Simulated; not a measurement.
# SbRh3: a response run at many settings

Aim: for SbRh3, relax the cell, relax to small forces and stress and test how the response depends on the settings, sound and unsound.

Computed with an electronic-structure code (DFT PBEsol, scalar-relativistic, plane waves, PAW, unless a step's input says otherwise).

2 further runs of the same task are left out: 2 that didn't finish.

## (1) The structure to begin with

It takes space group Pm-3m (No. 221, cubic). Conventional cell: a = 3.929 Å, b = 3.929 Å, c = 3.929 Å, α = 90.00°, β = 90.00°, γ = 90.00°. Around Sb (site symmetry m-3m) lie 12 Rh at 2.78 Å. Rh (site symmetry 4/mmm) is surrounded by 4 Sb at 2.78 Å and 8 Rh at 2.78 Å.

As a file:

```cif
data_structure
_symmetry_space_group_name_H-M 'P 1'
_symmetry_Int_Tables_number 1
_cell_length_a 3.9288
_cell_length_b 3.9288
_cell_length_c 3.9288
_cell_angle_alpha 90.000
_cell_angle_beta 90.000
_cell_angle_gamma 90.000
_cell_volume 60.65
loop_
_atom_site_label
_atom_site_type_symbol
_atom_site_fract_x
_atom_site_fract_y
_atom_site_fract_z
_atom_site_occupancy
Sb1 Sb 0.00000 0.00000 0.00000 1
Rh1 Rh 0.50000 0.50000 0.00000 1
Rh2 Rh 0.50000 0.00000 0.50000 1
Rh3 Rh 0.00000 0.50000 0.50000 1
```

Source of the structure: the Materials Project (structure only).

## (2) Probe: one point at the start

The input, input.yaml:

```yaml
crystal:
  lattice:
    - [3.9288484867, 0.0, 0.0]
    - [0.0, 3.9288484867, 0.0]
    - [0.0, 0.0, 3.9288484867]
  atoms:
    - { symbol: Sb, position: [0.0, 0.0, 0.0] }
    - { symbol: Rh, position: [0.5, 0.5, 0.0] }
    - { symbol: Rh, position: [0.5, 0.0, 0.5] }
    - { symbol: Rh, position: [0.0, 0.5, 0.5] }
basis:
  ecutwfc: 420
kpoints:
  mp_grid: { grid: [4, 4, 4] }
hamiltonian:
  xc: pbesol
scf:
  occupations: { method: gaussian, width: 0.1 }
output:
  forces: true
  stress: true
  eigenvalues: true
```

Launch:

```console
$ dft run input.yaml --threads 1 --pin off --max-ram 2560MiB --backend cpu --events-out ev --progress --plain --runs-dir out
```

Standard output, cut to the lines that bear on the results:

```text
Warning: RAYON_NUM_THREADS=1 ignored (pool sized by the plan → 1); use --threads N
[...]
Pseudopotentials: kind: paw
Pseudopotential: Sb, paw, valence charge 15, recommended cutoff 420 eV (normal), Sb.paw
Pseudopotential: Rh, paw, valence charge 17, recommended cutoff 420 eV (normal), Rh.paw
Functional definition: PBEsol
[...]
Crystal: 4 atoms, lattice volume = 60.645 Å³
Basis set: ecut = 420 eV, 1213 PW (Γ), exchange–correlation on 54×54×54 points (8 copies of the dense FFT grid, shifted against one another)
Bands: 40, of which v1, the nominal top of the filled ones, is band 33 counted from 1 (32 counted from 0)
Symmetry: 48 space group operations
Space group: Pm-3m (ITA 221), of the structure as read, at distance tolerance 3.9e-5 Å
[...]
SCF converged after 6 iterations
Free energy (F): -25425.361796 eV
[...]
E sigma→0 (E₀):  -25425.353170 eV
Entropy (-TS):   -0.017251 eV (-4.313 meV/atom)
Fermi energy:    20.349534 eV
[...]
--- Forces (eV/Å), atoms counted from 1 ---
  atom   1  Sb    -0.00000000    -0.00000000    -0.00000000
  atom   2  Rh     0.00000000     0.00000000     0.00000000
  atom   3  Rh     0.00000000    -0.00000000     0.00000000
  atom   4  Rh     0.00000000     0.00000000     0.00000000
[...]
--- Stress (GPa, compression-positive) ---
       -3.985473       0.000000       0.000000
       -0.000000      -3.985473       0.000000
        0.000000       0.000000      -3.985473
  P = ⅓ Tr σ = -3.9855 GPa (-39.855 kbar)
--- Band table (eV; the first three rows and the last of 10) ---
[...]
```

Run time: 1.8 s. Hardware: 1 thread of Intel Xeon Platinum 8259CL at 2.50GHz (Skylake/Cascade Lake), shared host; peak memory 0.38 GiB.

The probe gives pressure -4.0 GPa, largest force 0.00 eV/Å, gap on this mesh none (metal). By this gap the next run takes a mesh of 10×10×10.

## (3) The relaxation

Changes to input.yaml since step 2:

```diff
@@ -13,3 +13,3 @@
 kpoints:
-  mp_grid: { grid: [4, 4, 4] }
+  mp_grid: { grid: [10, 10, 10] }
 hamiltonian:
@@ -22 +22,6 @@
   eigenvalues: true
+relax:
+  adjacent_minimum: "off"
+  f_tol: 0.005
+  max_steps: 80
+  cell: { stress_tol: 0.05 }
```

Launch:

```console
$ dft run input.yaml --threads 1 --pin off --max-ram 2560MiB --backend cpu --events-out ev --progress --plain --runs-dir out
```

Standard output:

```text
Warning: RAYON_NUM_THREADS=1 ignored (pool sized by the plan → 1); use --threads N
Engine: dft, x86_64-unknown-linux-gnu
[... 4 set-up lines as earlier in the session ...]
  exchange = pbesol_x
  correlation = pbesol_c
Crystal: 4 atoms, lattice volume = 60.645 Å³
Basis set: ecut = 420 eV, 1213 PW (Γ), exchange–correlation on 54×54×54 points (8 copies of the dense FFT grid, shifted against one another)
Bands: 40, of which v1, the nominal top of the filled ones, is band 33 counted from 1 (32 counted from 0)
[... 2 set-up lines as earlier in the session ...]
k-points: 56 of 1000
Non-local potential: Sb, projectors of the file, l = 0: 2, l = 1: 2, l = 2: 2, l = 3: 2
Non-local potential: Rh, projectors of the file, l = 0: 3, l = 1: 2, l = 2: 2, l = 3: 1
PAW form: soft (Blöchl's): semilocal exchange-correlation on the pseudo side does not see the compensation charge
PAW frozen core: Sb, regenerated for the run's functional, and the local potential with it (the file was generated under x = pbe(κ = 0.804, μ = 0.2195149727645171), c = pbe(β = 0.06672455060314922))
PAW frozen core: Rh, regenerated for the run's functional, and the local potential with it (the file was generated under x = pbe(κ = 0.804, μ = 0.2195149727645171), c = pbe(β = 0.06672455060314922))
PAW one-centre angular grid: Sb, 590 points (default); XC on 64 Gauss nodes
PAW one-centre angular grid: Rh, 590 points (default); XC on 64 Gauss nodes
Initial density: superposition of atomic densities (neutral atoms: chi_scale 0, normalization atom), corrected by the library's trained network
Initial wavefunctions: pseudopotential atomic-orbital guess
Functional: x = pbesol(κ = 0.804, μ = 0.12345679012345678), c = pbesol(β = 0.046)
SCF iter   1: F=—  HF=-25425.396020 eV  |F-HF|=—  |Δ(HF+E_count)|=         —  Δρ=1.57e-2  dr2=9.74e-2  ethr=1.77e-3  ⟨swp⟩=6.0  Hψ=8294  notcnv=0
preconditioner: auto → Kerker (q_TF=auto, 2.767 Å⁻¹)  [metal: Δε(μ)=0.037 eV  Ē_g=13.670 eV  σ=0.100 eV  W_gap=0.21  n_scr=18 (ndim 8)  ℏωp=30.9 eV  f_vac=0.000  D(μ)=2.03/eV (n_scr^D=18)]
SCF iter   2: F=—  HF=-25425.379195 eV  |F-HF|=—  |Δ(HF+E_count)|=   1.68e-2  Δρ=7.34e-3  dr2=2.07e-2  ethr=1.48e-4  ⟨swp⟩=1.5  Hψ=2826  notcnv=0
SCF iter   3: F=—  HF=-25425.374330 eV  |F-HF|=—  |Δ(HF+E_count)|=   4.86e-3  Δρ=1.02e-3  dr2=5.16e-4  ethr=3.14e-5  ⟨swp⟩=2.0  Hψ=2821  notcnv=0
SCF iter   4: F=—  HF=-25425.374238 eV  |F-HF|=—  |Δ(HF+E_count)|=   9.18e-5  Δρ=1.73e-4  dr2=4.15e-5  ethr=7.82e-7  ⟨swp⟩=2.8  Hψ=3733  notcnv=0
SCF iter   5: F=—  HF=-25425.374219 eV  |F-HF|=—  |Δ(HF+E_count)|=   1.87e-5  Δρ=4.65e-5  dr2=1.58e-6  ethr=6.29e-8  ⟨swp⟩=2.1  Hψ=2918  notcnv=0
SCF iter   6: F=—  HF=-25425.374219 eV  |F-HF|=—  |Δ(HF+E_count)|=   5.41e-7  Δρ=1.03e-5  dr2=1.03e-7  ethr=2.39e-9  ⟨swp⟩=2.1  Hψ=2998  notcnv=0
SCF iter   7: F=-25425.374219 eV  HF=-25425.374219 eV  |F-HF|=4.99e-9  |Δ(HF+E_count)|=   3.33e-8  Δρ=3.90e-6  dr2=7.73e-9  ethr=1.52e-10  ⟨swp⟩=8.0  Hψ=8477  notcnv=0
SCF 1 converged in 7 iterations: F = -25425.374219 eV  dr2 = 7.73e-9
relax step   1: F+E_penalty+E_count = -25425.37421875 eV  Δ(F+E_penalty+E_count) = +0.000e0 eV  max|allowed force component| = 2.396e-28 eV/Å  Δτ_max = 0.0000 Å  P = -3.982 GPa  Ω = 60.645 Å³  (7 SCF iters, dr2 threshold 1.00e-7 eV, accepted)
Crystal: 4 atoms, lattice volume = 58.044 Å³
Basis set: ecut = 420 eV, 1141 PW (Γ), exchange–correlation on 54×54×54 points (8 copies of the dense FFT grid, shifted against one another)
Initial density: handed on by an earlier stage of this run
Initial wavefunctions: those handed on with the density
iter 1 solved again at ethr=2.05e-5 eV; its pass at ethr=3.10e-3 eV (dr2=1.36e-2 eV) is discarded
SCF iter   1: F=—  HF=-25425.361305 eV  |F-HF|=—  |Δ(HF+E_count)|=         —  Δρ=4.84e-3  dr2=1.37e-2  ethr=2.05e-5  ⟨swp⟩=1.1  Hψ=10556  notcnv=0
preconditioner: auto → Kerker (q_TF=auto, 2.787 Å⁻¹)  [metal: Δε(μ)=0.038 eV  Ē_g=14.010 eV  σ=0.100 eV  W_gap=0.21  n_scr=18 (ndim 8)  ℏωp=31.6 eV  f_vac=0.000  D(μ)=1.96/eV (n_scr^D=18)]
SCF iter   2: F=—  HF=-25425.359164 eV  |F-HF|=—  |Δ(HF+E_count)|=   2.14e-3  Δρ=2.42e-3  dr2=3.40e-3  ethr=2.05e-5  ⟨swp⟩=1.0  Hψ=2240  notcnv=0
SCF iter   3: F=—  HF=-25425.358582 eV  |F-HF|=—  |Δ(HF+E_count)|=   5.81e-4  Δρ=4.43e-4  dr2=8.43e-5  ethr=5.15e-6  ⟨swp⟩=2.0  Hψ=2854  notcnv=0
SCF iter   4: F=—  HF=-25425.358555 eV  |F-HF|=—  |Δ(HF+E_count)|=   2.75e-5  Δρ=6.98e-5  dr2=4.86e-6  ethr=1.28e-7  ⟨swp⟩=2.6  Hψ=3711  notcnv=0
iter 5 did not close the SCF: its close was put off for the readings that it lacked (scf_convergence_deferred on its scf_iter line)
SCF iter   5: F=-25425.358554 eV  HF=-25425.358554 eV  |F-HF|=2.98e-7  |Δ(HF+E_count)|=   7.07e-7  Δρ=1.88e-5  dr2=3.78e-7  ethr=7.37e-9  ⟨swp⟩=2.5  Hψ=3516  notcnv=0
SCF iter   6: F=-25425.358554 eV  HF=-25425.358554 eV  |F-HF|=8.68e-9  |Δ(HF+E_count)|=   1.11e-7  Δρ=5.05e-6  dr2=1.17e-8  ethr=5.72e-10  ⟨swp⟩=2.7  Hψ=7719  notcnv=0
SCF 2 converged in 6 iterations: F = -25425.358554 eV  dr2 = 1.17e-8
relax step   2: F+E_penalty+E_count = -25425.35855413 eV  Δ(F+E_penalty+E_count) = +1.566e-2 eV  max|allowed force component| = 1.001e-29 eV/Å  Δτ_max = 0.0000 Å  P = +6.572 GPa  Ω = 58.044 Å³  energy of the carried Pulay correction = +1.531e-3 eV  (6 SCF iters, dr2 threshold 4.00e-7 eV, rejected (line search))
Crystal: 4 atoms, lattice volume = 59.637 Å³
Basis set: ecut = 420 eV, 1189 PW (Γ), exchange–correlation on 54×54×54 points (8 copies of the dense FFT grid, shifted against one another)
iter 1 solved again at ethr=8.27e-6 eV; its pass at ethr=3.10e-3 eV (dr2=5.46e-3 eV) is discarded
SCF iter   1: F=—  HF=-25425.389323 eV  |F-HF|=—  |Δ(HF+E_count)|=         —  Δρ=2.99e-3  dr2=5.49e-3  ethr=8.27e-6  ⟨swp⟩=1.1  Hψ=9744  notcnv=0
preconditioner: auto → Kerker (q_TF=auto, 2.775 Å⁻¹)  [metal: Δε(μ)=0.034 eV  Ē_g=13.780 eV  σ=0.100 eV  W_gap=0.19  n_scr=18 (ndim 8)  ℏωp=31.2 eV  f_vac=0.000  D(μ)=2.08/eV (n_scr^D=18)]
SCF iter   2: F=—  HF=-25425.388483 eV  |F-HF|=—  |Δ(HF+E_count)|=   8.41e-4  Δρ=1.50e-3  dr2=1.37e-3  ethr=8.27e-6  ⟨swp⟩=1.0  Hψ=2240  notcnv=0
SCF iter   3: F=—  HF=-25425.388253 eV  |F-HF|=—  |Δ(HF+E_count)|=   2.30e-4  Δρ=2.75e-4  dr2=3.50e-5  ethr=2.08e-6  ⟨swp⟩=2.0  Hψ=2862  notcnv=0
SCF iter   4: F=—  HF=-25425.388239 eV  |F-HF|=—  |Δ(HF+E_count)|=   1.37e-5  Δρ=4.35e-5  dr2=1.93e-6  ethr=5.30e-8  ⟨swp⟩=2.6  Hψ=3642  notcnv=0
SCF iter   5: F=—  HF=-25425.388239 eV  |F-HF|=—  |Δ(HF+E_count)|=   5.44e-7  Δρ=1.15e-5  dr2=1.48e-7  ethr=2.93e-9  ⟨swp⟩=2.6  Hψ=3661  notcnv=0
SCF iter   6: F=—  HF=-25425.388238 eV  |F-HF|=—  |Δ(HF+E_count)|=   4.23e-8  Δρ=3.27e-6  dr2=5.25e-9  ethr=2.24e-10  ⟨swp⟩=2.1  Hψ=3074  notcnv=0
SCF iter   7: F=—  HF=-25425.388238 eV  |F-HF|=—  |Δ(HF+E_count)|=   1.58e-9  Δρ=7.82e-7  dr2=4.35e-10  ethr=7.95e-12  ⟨swp⟩=2.0  Hψ=3389  notcnv=0
SCF iter   8: F=-25425.388238 eV  HF=-25425.388238 eV  |F-HF|=2.18e-11  |Δ(HF+E_count)|=  1.38e-10  Δρ=2.46e-7  dr2=3.23e-11  ethr=1.00e-12  ⟨swp⟩=5.0  Hψ=7956  notcnv=0
SCF 3 converged in 8 iterations: F = -25425.388238 eV  dr2 = 3.23e-11
relax step   3: F+E_penalty+E_count = -25425.38823847 eV  Δ(F+E_penalty+E_count) = -1.402e-2 eV  max|allowed force component| = 8.447e-30 eV/Å  Δτ_max = 0.0000 Å  P = -0.223 GPa  Ω = 59.637 Å³  energy of the carried Pulay correction = +5.854e-4 eV  (8 SCF iters, accepted)
Crystal: 4 atoms, lattice volume = 59.578 Å³
iter 1 solved again at ethr=1.16e-8 eV; its pass at ethr=3.10e-3 eV (dr2=7.66e-6 eV) is discarded
SCF iter   1: F=—  HF=-25425.388323 eV  |F-HF|=—  |Δ(HF+E_count)|=         —  Δρ=1.10e-4  dr2=7.49e-6  ethr=1.16e-8  ⟨swp⟩=2.0  Hψ=9366  notcnv=0
preconditioner: auto → Kerker (q_TF=auto, 2.775 Å⁻¹)  [metal: Δε(μ)=0.011 eV  Ē_g=13.797 eV  σ=0.100 eV  W_gap=0.06  n_scr=18 (ndim 8)  ℏωp=31.2 eV  f_vac=0.000  D(μ)=2.07/eV (n_scr^D=18)]
SCF iter   2: F=—  HF=-25425.388313 eV  |F-HF|=—  |Δ(HF+E_count)|=   9.84e-6  Δρ=5.49e-5  dr2=1.83e-6  ethr=1.14e-8  ⟨swp⟩=1.0  Hψ=2240  notcnv=0
iter 3 did not close the SCF: its close was put off for the readings that it lacked (scf_convergence_deferred on its scf_iter line)
SCF iter   3: F=-25425.388313 eV  HF=-25425.388313 eV  |F-HF|=2.51e-8  |Δ(HF+E_count)|=   3.17e-7  Δρ=1.01e-5  dr2=4.86e-8  ethr=2.78e-9  ⟨swp⟩=2.0  Hψ=2854  notcnv=0
iter 4 did not close the SCF: its close was put off for the readings that it lacked (scf_convergence_deferred on its scf_iter line)
SCF iter   4: F=-25425.388313 eV  HF=-25425.388313 eV  |F-HF|=1.58e-9  |Δ(HF+E_count)|=   7.41e-9  Δρ=1.50e-6  dr2=2.30e-9  ethr=7.37e-11  ⟨swp⟩=2.4  Hψ=3260  notcnv=0
iter 5 did not close the SCF: its close was put off for the readings that it lacked (scf_convergence_deferred on its scf_iter line)
SCF iter   5: F=-25425.388313 eV  HF=-25425.388313 eV  |F-HF|=1.78e-10  |Δ(HF+E_count)|=  3.24e-10  Δρ=4.55e-7  dr2=2.17e-10  ethr=3.49e-12  ⟨swp⟩=2.2  Hψ=2936  notcnv=0
SCF iter   6: F=-25425.388313 eV  HF=-25425.388313 eV  |F-HF|=0.00e0  |Δ(HF+E_count)|=  5.82e-11  Δρ=1.27e-7  dr2=8.42e-12  ethr=1.00e-12  ⟨swp⟩=1.0  Hψ=4738  notcnv=0
SCF 4 converged in 6 iterations: F = -25425.388313 eV  dr2 = 8.42e-12
relax step   4: F+E_penalty+E_count = -25425.38831252 eV  Δ(F+E_penalty+E_count) = -7.406e-5 eV  max|allowed force component| = 1.846e-28 eV/Å  Δτ_max = 0.0000 Å  P = +0.008 GPa  Ω = 59.578 Å³  energy of the carried Pulay correction = +6.199e-4 eV  (6 SCF iters, dr2 threshold 1.25e-7 eV, accepted)
Initial wavefunctions: pseudopotential atomic-orbital guess (no wavefunctions were taken with the density)
iter 1 solved again at ethr=5.12e-8 eV; its pass at ethr=3.10e-3 eV (dr2=3.38e-5 eV) is discarded
SCF iter   1: F=—  HF=-25425.387676 eV  |F-HF|=—  |Δ(HF+E_count)|=         —  Δρ=3.70e-5  dr2=1.15e-7  ethr=5.12e-8  ⟨swp⟩=4.3  Hψ=14509  notcnv=0
preconditioner: auto → Kerker (q_TF=auto, 2.775 Å⁻¹)  [metal: Δε(μ)=0.010 eV  Ē_g=13.796 eV  σ=0.100 eV  W_gap=0.06  n_scr=18 (ndim 8)  ℏωp=31.2 eV  f_vac=0.000  D(μ)=2.08/eV (n_scr^D=18)]
SCF iter   2: F=—  HF=-25425.387669 eV  |F-HF|=—  |Δ(HF+E_count)|=   7.57e-6  Δρ=1.90e-5  dr2=2.69e-8  ethr=1.74e-10  ⟨swp⟩=2.3  Hψ=3964  notcnv=0
SCF iter   3: F=—  HF=-25425.387669 eV  |F-HF|=—  |Δ(HF+E_count)|=   2.30e-8  Δρ=1.67e-6  dr2=5.96e-10  ethr=4.07e-11  ⟨swp⟩=2.0  Hψ=4076  notcnv=0
iter 4 did not close the SCF: its close was put off for the readings that it lacked (scf_convergence_deferred on its scf_iter line)
SCF iter   4: F=-25425.387669 eV  HF=-25425.387669 eV  |F-HF|=3.64e-12  |Δ(HF+E_count)|=  2.55e-10  Δρ=3.04e-7  dr2=2.68e-11  ethr=1.00e-12  ⟨swp⟩=2.2  Hψ=3108  notcnv=0
iter 5 did not close the SCF: its close was put off for the readings that it lacked (scf_convergence_deferred on its scf_iter line)
SCF iter   5: F=-25425.387669 eV  HF=-25425.387669 eV  |F-HF|=7.28e-12  |Δ(HF+E_count)|=  7.28e-12  Δρ=1.06e-7  dr2=7.74e-12  ethr=1.00e-12  ⟨swp⟩=1.0  Hψ=2240  notcnv=0
iter 6 did not close the SCF: its close was put off for the readings that it lacked (scf_convergence_deferred on its scf_iter line)
SCF iter   6: F=-25425.387669 eV  HF=-25425.387669 eV  |F-HF|=3.64e-12  |Δ(HF+E_count)|=  7.28e-12  Δρ=2.75e-8  dr2=5.88e-13  ethr=1.00e-12  ⟨swp⟩=1.0  Hψ=2240  notcnv=0
iter 7 did not close the SCF: its close was put off for the readings that it lacked (scf_convergence_deferred on its scf_iter line)
SCF iter   7: F=-25425.387669 eV  HF=-25425.387669 eV  |F-HF|=1.82e-11  |Δ(HF+E_count)|=  3.64e-12  Δρ=1.03e-8  dr2=6.73e-14  ethr=1.00e-12  ⟨swp⟩=1.0  Hψ=2240  notcnv=0
SCF iter   8: F=-25425.387669 eV  HF=-25425.387669 eV  |F-HF|=7.28e-12  |Δ(HF+E_count)|=  1.09e-11  Δρ=2.32e-9  dr2=1.59e-15  ethr=1.00e-12  ⟨swp⟩=1.9  Hψ=5018  notcnv=0
SCF 5 converged in 8 iterations: F = -25425.387669 eV  dr2 = 1.59e-15
relax step   5: F+E_penalty+E_count = -25425.38766869 eV  Δ(F+E_penalty+E_count) = +6.438e-4 eV  max|allowed force component| = 1.286e-28 eV/Å  Δτ_max = 0.0000 Å  P = +0.014 GPa  Ω = 59.578 Å³  stress off target by 1.40e-2 GPa  SCF on the basis re-selected at this cell (its energy is not comparable with the rows above)  (8 SCF iters)
basis re-selected at this cell: Δ(F+E_penalty+E_count) = +6.438e-4 eV, ΔP = +0.006 GPa vs the last step (what re-selecting the basis moved, of the pressure what is left beyond the Pulay correction that the steps carried, after the strain that the cell walked since its last selection, with what the two solves' SCF thresholds leave and, on support functions, any second-order correction that the steps lacked; it is no measure of the basis error at this ecutwfc). This SCF's stress stands 1.40e-2 GPa from its target on what of the cell is left free (relax.cell.stress_tol is 5.00e-2 GPa) and its largest allowed force component is 1.29e-28 eV/Å (relax.f_tol is 5.00e-3 eV/Å): within both
SCF converged after 8 iterations
Free energy (F): -25425.387669 eV
Harris-Foulkes:  -25425.387669 eV  (|F-HF|=7.28e-12)
Internal energy: -25425.377292 eV  (E = F + TS)
E sigma→0 (E₀):  -25425.382480 eV
Entropy (-TS):   -0.010377 eV (-2.594 meV/atom)
Fermi energy:    20.787938 eV
--- Per-component energies (eV) ---
  E_band       = -323.533220
  E_kinetic    = 1938.048172
  E_local      = -5970.221682  (includes V_loc(G=0)·N_el)
  E_nonlocal   = 1441.546972
  E_hartree    = 2260.913882
  E_xc         = -802.236274
  E_vxc        = -934.526838  (∫ρ·V_xc dr)
  E_paw        = -15078.045180  (= ΣΔE_a)
  E_vpaw       = -1320.210211  (= ΣTr[D̂ρ^β])
  E_aug_tail   = 0.002602  (compensation charges beyond the density's cutoff)
  E_ewald      = -9216.546240
  E_core_change = 1.160456  (= ΣΔE_core)
  E_smearing   = -0.010377  (= −TS)
  E_closure    = -0.000000  (closes the sum)
  Σ components = -25425.387669   (vs F -25425.387669, Δ=0.00e0)
--- Forces (eV/Å), atoms counted from 1 ---
  atom   1  Sb     0.00000000     0.00000000    -0.00000000
  atom   2  Rh    -0.00000000     0.00000000    -0.00000000
  atom   3  Rh    -0.00000000     0.00000000     0.00000000
  atom   4  Rh     0.00000000     0.00000000     0.00000000
  max |Σ_I F_I| component: 2.26e-28 eV/Å
--- Stress (GPa, compression-positive) ---
        0.013973      -0.000000      -0.000000
       -0.000000       0.013973      -0.000000
       -0.000000      -0.000000       0.013973
  P = ⅓ Tr σ = 0.0140 GPa (0.140 kbar)
--- Band table (eV; the first three rows and the last of 56) ---
  k-point 0: bands = ["-57.3793", "-57.2974", "-57.2974", "-25.4766", "-25.4766", "-25.4766", "-25.2674", "-25.2674", "-25.2674", "-25.0755", "-25.0755", "-25.0755", "-8.3472", "-8.3472", "-8.3404", "-8.3404", "-8.3404", "8.5039", "15.0553", "16.0699", "16.0699", "16.2185", "16.2185", "16.2185", "19.1987", "19.1987", "19.1987", "19.3123", "19.3123", "19.3123", "20.6551", "20.6551", "21.3813", "21.8744", "21.8744", "21.8744", "24.1202", "29.2082", "29.2082", "29.4526"]
  k-point 1: bands = ["-57.3775", "-57.2991", "-57.2974", "-25.4712", "-25.4712", "-25.4682", "-25.2691", "-25.2691", "-25.2681", "-25.0853", "-25.0795", "-25.0795", "-8.3465", "-8.3454", "-8.3403", "-8.3395", "-8.3395", "8.5997", "15.1332", "15.9218", "16.1668", "16.2195", "16.2195", "16.2513", "18.6179", "18.6179", "19.0003", "19.1405", "19.9540", "19.9540", "20.6125", "20.6518", "21.2809", "21.8447", "21.8447", "21.8747", "24.4682", "28.4500", "29.1549", "29.5115"]
  k-point 2: bands = ["-57.3724", "-57.3042", "-57.2973", "-25.4561", "-25.4561", "-25.4442", "-25.2743", "-25.2743", "-25.2697", "-25.1134", "-25.0901", "-25.0901", "-8.3446", "-8.3405", "-8.3401", "-8.3372", "-8.3372", "8.8750", "15.2163", "15.5670", "16.2000", "16.2000", "16.3429", "16.4461", "18.2074", "18.2074", "18.5537", "18.9831", "20.2907", "20.2907", "20.3947", "20.6197", "21.0109", "21.8756", "22.0895", "22.0895", "24.8578", "28.1471", "28.9961", "29.3494"]
  k-point 55: bands = ["-57.3243", "-57.3243", "-57.3243", "-25.5535", "-25.4730", "-25.4730", "-25.4730", "-25.1337", "-25.1337", "-25.1337", "-25.0613", "-25.0613", "-8.3452", "-8.3452", "-8.3452", "-8.3202", "-8.3202", "10.1515", "15.9773", "15.9773", "15.9773", "17.0626", "17.0626", "17.0626", "17.9788", "17.9788", "17.9788", "19.3014", "19.3014", "19.3014", "19.7283", "19.7283", "21.4609", "21.4609", "21.4609", "21.4687", "21.5015", "26.7124", "26.7124", "26.7124"]
--- Relaxed structure (4 steps of the walk, 3 accepted, 1 SCFs on fresh bases) ---
  F+E_penalty+E_count = -25425.38766869 eV   max|allowed force component| = 1.286e-28 eV/Å   (the final SCF, on the basis selected at the relaxed cell)
  cell:  # Å, volume = 59.5782 Å³
    - [3.905671661334437, 3.3703774026776627e-34, 1.2839532962581572e-34]
    - [5.938283995193977e-34, 3.905671661334437, 2.0061770254033706e-36]
    - [-1.6049416203226964e-34, 3.41050094318573e-35, 3.905671661334437]
  atoms:
    - { symbol: Sb, position: [-4.050840312626654e-46, 2.461387636219119e-47, 4.0171703874142223e-47] }
    - { symbol: Rh, position: [0.49999999999999994, 0.49999999999999994, -4.3424408244867903e-47] }
    - { symbol: Rh, position: [0.49999999999999994, -1.0681035972705937e-47, 0.49999999999999994] }
    - { symbol: Rh, position: [3.889139929655154e-47, 0.49999999999999994, 0.49999999999999994] }
```

It took 38 s on 1 thread of Intel Xeon Platinum 8259CL at 2.50GHz (Skylake/Cascade Lake), shared host; peak memory 0.45 GiB.

The steps of the relaxation:

| step | energy from step 1 (eV/cell) | largest force component (eV/Å) | pressure (GPa) | volume (Å³) |
| --- | --- | --- | --- | --- |
| 1 | 0.0000 | 0.0000 | -3.98 | 60.65 |
| 2 | 0.0157 | 0.0000 | 6.57 | 58.04 |
| 3 | -0.0140 | 0.0000 | -0.22 | 59.64 |
| 4 | -0.0141 | 0.0000 | 0.01 | 59.58 |
| 5 | -0.0134 | 0.0000 | 0.01 | 59.58 |

Step 1 is the start. Step 5 repeats the geometry before it on a plane-wave basis chosen anew for that cell, so its energy need not be comparable with the rows above. Step 2 was tried and not accepted.

|  | before | after | change |
| --- | --- | --- | --- |
| a (Å) | 3.929 | 3.906 | -0.6 % |
| b (Å) | 3.929 | 3.906 | -0.6 % |
| c (Å) | 3.929 | 3.906 | -0.6 % |
| volume (Å³/atom) | 15.16 | 14.89 | -1.8 % |
| shortest distance (Å) | 2.778 | 2.762 | -0.6 % |
| space group (0.01 Å) | Pm-3m | Pm-3m | same |

The run keeps the 48 symmetry operations of the start, so it could not have lowered the symmetry.

(Part 1 of 4 ends here.)
